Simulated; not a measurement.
**HfH2: further runs on a relaxed guess**

This session takes a relaxed cell of HfH2 and sets out to compute bands, density of states and charges, tighten the relaxation, compute its phonons and see how the gap depends on the functional.

Computed with an electronic-structure code (DFT PBE, scalar-relativistic, plane waves, PAW, unless a step names another level, unless a step's input says otherwise).

**1. Starting point**

The structure is tetragonal, space group I4/mmm (No. 139). The conventional cell has a = 3.494 Å, b = 3.494 Å, c = 4.302 Å, α = 90.00°, β = 90.00°, γ = 90.00°. Hf (site symmetry 4/mmm) has 8 H at 2.05 Å as nearest neighbours. H (site symmetry -4m2) is surrounded by 4 Hf at 2.05 Å.

As a file:

```cif
data_structure
_symmetry_space_group_name_H-M 'P 1'
_symmetry_Int_Tables_number 1
_cell_length_a 3.2756
_cell_length_b 3.2756
_cell_length_c 3.2756
_cell_angle_alpha 115.543
_cell_angle_beta 115.543
_cell_angle_gamma 97.911
_cell_volume 26.26
loop_
_atom_site_label
_atom_site_type_symbol
_atom_site_fract_x
_atom_site_fract_y
_atom_site_fract_z
_atom_site_occupancy
Hf1 Hf 0.00000 0.00000 0.00000 1
H1 H 0.75000 0.25000 0.50000 1
H2 H 0.25000 0.75000 0.50000 1
```

At a tolerance of 0.05 Å it has space group I4/mmm (No. 139); it has 8.75 Å³/atom, an uncorrected energy of -0.47 eV/atom over the elements.

**2. Electronic structure at the relaxed geometry**

input.yaml

```yaml
crystal:
  lattice:
    - [-1.746887792, 1.746887792, 2.1509217333]
    - [1.746887792, -1.746887792, 2.1509217333]
    - [1.746887792, 1.746887792, -2.1509217333]
  atoms:
    - { symbol: Hf, position: [0.0, 0.0, 0.0] }
    - { symbol: H, position: [0.75, 0.25, 0.5] }
    - { symbol: H, position: [0.25, 0.75, 0.5] }
basis:
  ecutwfc: 420
kpoints:
  mp_grid: { grid: [18, 18, 18] }
  band_path:
    path:
      - [[0.0, 0.0, 0.0], [0.0, 0.0, 0.5], [0.25, 0.25, 0.25], [0.0, 0.5, 0.0], [0.0, 0.0, 0.0], [0.5, 0.5, -0.5], [0.41490006, 0.58509994, -0.41490006]]
      - [[-0.41490006, 0.41490006, 0.41490006], [0.0, 0.0, 0.0]]
      - [[0.0, 0.0, 0.5], [-0.32980012, 0.32980012, 0.5]]
      - [[0.5, 0.5, -0.32980012], [0.5, 0.5, -0.5]]
    npoints: 14
hamiltonian:
  xc: pbe
scf:
  occupations: { method: gaussian, width: 0.1 }
  n_extra_bands: 7
output:
  forces: true
  stress: true
  eigenvalues: true
  populations: true
  dos: { projected: true, de: 0.02, nscf_kmesh: { grid: [22, 22, 22] } }
  bader: true
  write_density: true
  write_potential: true
  elf: true
  volumetric_format: npy
```

The run is started by

```console
$ dft run input.yaml --threads 1 --pin off --max-ram 2560MiB --backend cpu --events-out ev --progress --plain --runs-dir out
```

Output, shortened:

```text
Warning: RAYON_NUM_THREADS=1 ignored (pool sized by the plan → 1); use --threads N
scf.n_extra_bands = 7 over 14 filled bands (N_el = 28.0): the run solves 21 bands
[...]
Pseudopotentials: kind: paw
Pseudopotential: Hf, paw, valence charge 26, recommended cutoff 420 eV (normal), Hf.paw
Pseudopotential: H, paw, valence charge 1, recommended cutoff 420 eV (normal), H.paw
Functional definition: PBE
[...]
Crystal: 3 atoms, lattice volume = 26.255 Å³
Basis set: ecut = 420 eV, 527 PW (Γ), exchange–correlation on 48×48×48 points (8 copies of the dense FFT grid, shifted against one another)
Bands: 21, of which v1, the nominal top of the filled ones, is band 14 counted from 1 (13 counted from 0)
Symmetry: 16 space group operations
[...]
       -0.024510       0.000000      -0.000000
        0.000000      -0.024510      -0.000000
       -0.000000      -0.000000      -0.039806
  P = ⅓ Tr σ = -0.0296 GPa (-0.296 kbar)
--- Band table (eV; the first three rows and the last of 480) ---
  k-point 0: bands = ["-44.1011", "-12.5823", "-12.5823", "-12.5294", "5.8405", "5.9468", "5.9468", "5.9558", "5.9785", "5.9785", "6.0087", "7.0674", "17.1366", "17.9232", "17.9232", "18.8511", "20.1209", "21.5802", "29.7547", "30.0817", "30.0817"]
[...]
--- Löwdin populations: 3 sites ---
  site symbol       q [e]
     0     Hf     25.6921
     1      H      1.1278
     2      H      1.1278
  spilling = 0.001870 (of n_electrons = 28.000000)
--- Bader charges: 3 sites ---
  site symbol  charge [e]  shift [e]
     0     Hf      1.5038     0.0004
     1      H     -0.7519     0.0002
     2      H     -0.7519     0.0002
  estimated error of the sums over rays = 4.5e-4 e
```

Run time: 51 s. Hardware: 1 thread of Intel Xeon Platinum 8259CL at 2.50GHz (Skylake/Cascade Lake), shared host; peak memory 0.6 GiB.

Site by site:

| atom | Löwdin electrons | Bader charge (e) | Bader volume (Å³) |
| --- | --- | --- | --- |
| Hf1 | 25.69 | +1.50 | 14.3 |
| H2 | 1.13 | -0.75 | 6.0 |
| H3 | 1.13 | -0.75 | 6.0 |

bands.tsv at the labelled points (eV, zero at the Fermi level; the bands nearest the Fermi level):

```tsv
point	band 12	band 13	band 14	band 15	band 16	band 17	band 18
Γ	-11.32	-1.25	-0.47	-0.47	0.46	1.73	3.19
X	-6.61	-5.88	-4.15	3.86	4.05	5.33	6.43
P	-6.31	-6.31	-2.42	1.33	3.90	4.59	6.17
N	-8.44	-5.26	-0.89	0.70	3.71	4.53	4.90
Γ	-11.32	-1.25	-0.47	-0.47	0.46	1.73	3.19
M	-7.84	-4.26	-3.77	4.58	4.69	4.69	5.47
S	-7.65	-4.59	-3.36	2.83	3.73	4.18	5.55
S0	-7.65	-4.59	-3.36	2.83	3.73	4.18	5.55
Γ	-11.32	-1.25	-0.47	-0.47	0.46	1.73	3.19
X	-6.61	-5.88	-4.15	3.86	4.05	5.33	6.43
R	-7.39	-4.94	-3.04	1.15	4.85	5.25	5.37
G	-7.39	-4.94	-3.04	1.15	4.85	5.25	5.37
M	-7.84	-4.26	-3.77	4.58	4.69	4.69	5.47
```

Counts of states by energy window (eV from the Fermi level), total and by projection:

| from | to | total | Hf 6s | Hf 5d | H 1s |
| --- | --- | --- | --- | --- | --- |
| -8 | -7 | 0.81 | 0.07 | 0.32 | 0.39 |
| -7 | -6 | 0.94 | 0.02 | 0.38 | 0.50 |
| -6 | -5 | 1.11 | 0.02 | 0.41 | 0.64 |
| -5 | -4 | 0.20 | 0.00 | 0.09 | 0.10 |
| -4 | -3 | 0.21 | 0.01 | 0.16 | 0.04 |
| -3 | -2 | 0.58 | 0.01 | 0.52 | 0.03 |
| -2 | -1 | 0.64 | 0.01 | 0.59 | 0.01 |
| -1 | 0 | 0.64 | 0.01 | 0.61 | 0.00 |
| 0 | 1 | 0.94 | 0.02 | 0.89 | 0.01 |
| 1 | 2 | 1.16 | 0.04 | 1.05 | 0.03 |
| 2 | 3 | 1.01 | 0.04 | 0.88 | 0.04 |
| 3 | 4 | 1.63 | 0.15 | 1.34 | 0.07 |
| 4 | 5 | 1.21 | 0.19 | 0.80 | 0.11 |
| 5 | 6 | 1.01 | 0.23 | 0.47 | 0.15 |

Below -8 eV lie 23 or so more states.

Axes a, b and c in the maps are those of this run's conventional cell (a, b, c = 3.494, 3.494, 4.302 Å).

Density in a lattice plane of the grid's cell (edges 3.49 and 4.30 Å, at 0.000 of the third edge), which holds Hf and H.

Ten even steps from '0' (0.10 e/Å³) to '9' (35.41 e/Å³):
```
87421000000000001247
43210000000000000123
11100000000000000011
00000000000000000000
00000000000000000000
00000000000000000000
00000000000000000000
00000000000000000000
00000000000000000000
00000000000000000000
00000000000000000000
00000000000000000000
00000000000000000000
00000000000000000000
00000000000000000000
00000000000000000000
11100000000000000011
43210000000000000123
87421000000000001247
98531000000000001358
```
Columns run along the first of these edges and rows up along the second, over one cell in 20 and 20 even steps from the bottom left corner. Atoms in the plane (fractional): Hf at (0.00, 0.00), H at (0.50, 0.75), H at (0.50, 0.25).

ELF in the same plane.

Values, 12 rows by 10 columns:
```
0.83 0.83 0.55 0.14 0.34 0.60 0.33 0.14 0.55 0.83
0.68 0.56 0.25 0.29 0.85 0.97 0.85 0.29 0.25 0.56
0.21 0.17 0.17 0.58 0.98 1.00 0.98 0.58 0.17 0.17
0.16 0.18 0.30 0.62 0.91 0.97 0.91 0.62 0.30 0.18
0.35 0.35 0.35 0.39 0.52 0.60 0.52 0.39 0.35 0.35
0.44 0.41 0.35 0.27 0.21 0.20 0.21 0.27 0.35 0.41
0.35 0.35 0.35 0.39 0.52 0.60 0.52 0.39 0.35 0.35
0.16 0.18 0.30 0.62 0.91 0.97 0.91 0.62 0.30 0.18
0.21 0.17 0.17 0.58 0.98 1.00 0.98 0.58 0.17 0.17
0.68 0.56 0.25 0.29 0.85 0.97 0.85 0.29 0.25 0.56
0.83 0.83 0.55 0.14 0.33 0.60 0.34 0.14 0.55 0.83
0.75 0.83 0.67 0.17 0.11 0.20 0.11 0.17 0.67 0.83
```
Columns run along the first of these edges and rows up along the second, over one cell in 10 and 12 even steps from the bottom left corner. Atoms in the plane (fractional): Hf at (0.00, 0.00), H at (0.50, 0.75), H at (0.50, 0.25).

Both are smooth fields of the valence electrons: close to the nuclei they are not physical.

The highest ELF values outside the cores: 1.00 at H.

(Continued in part 2 of 3.)
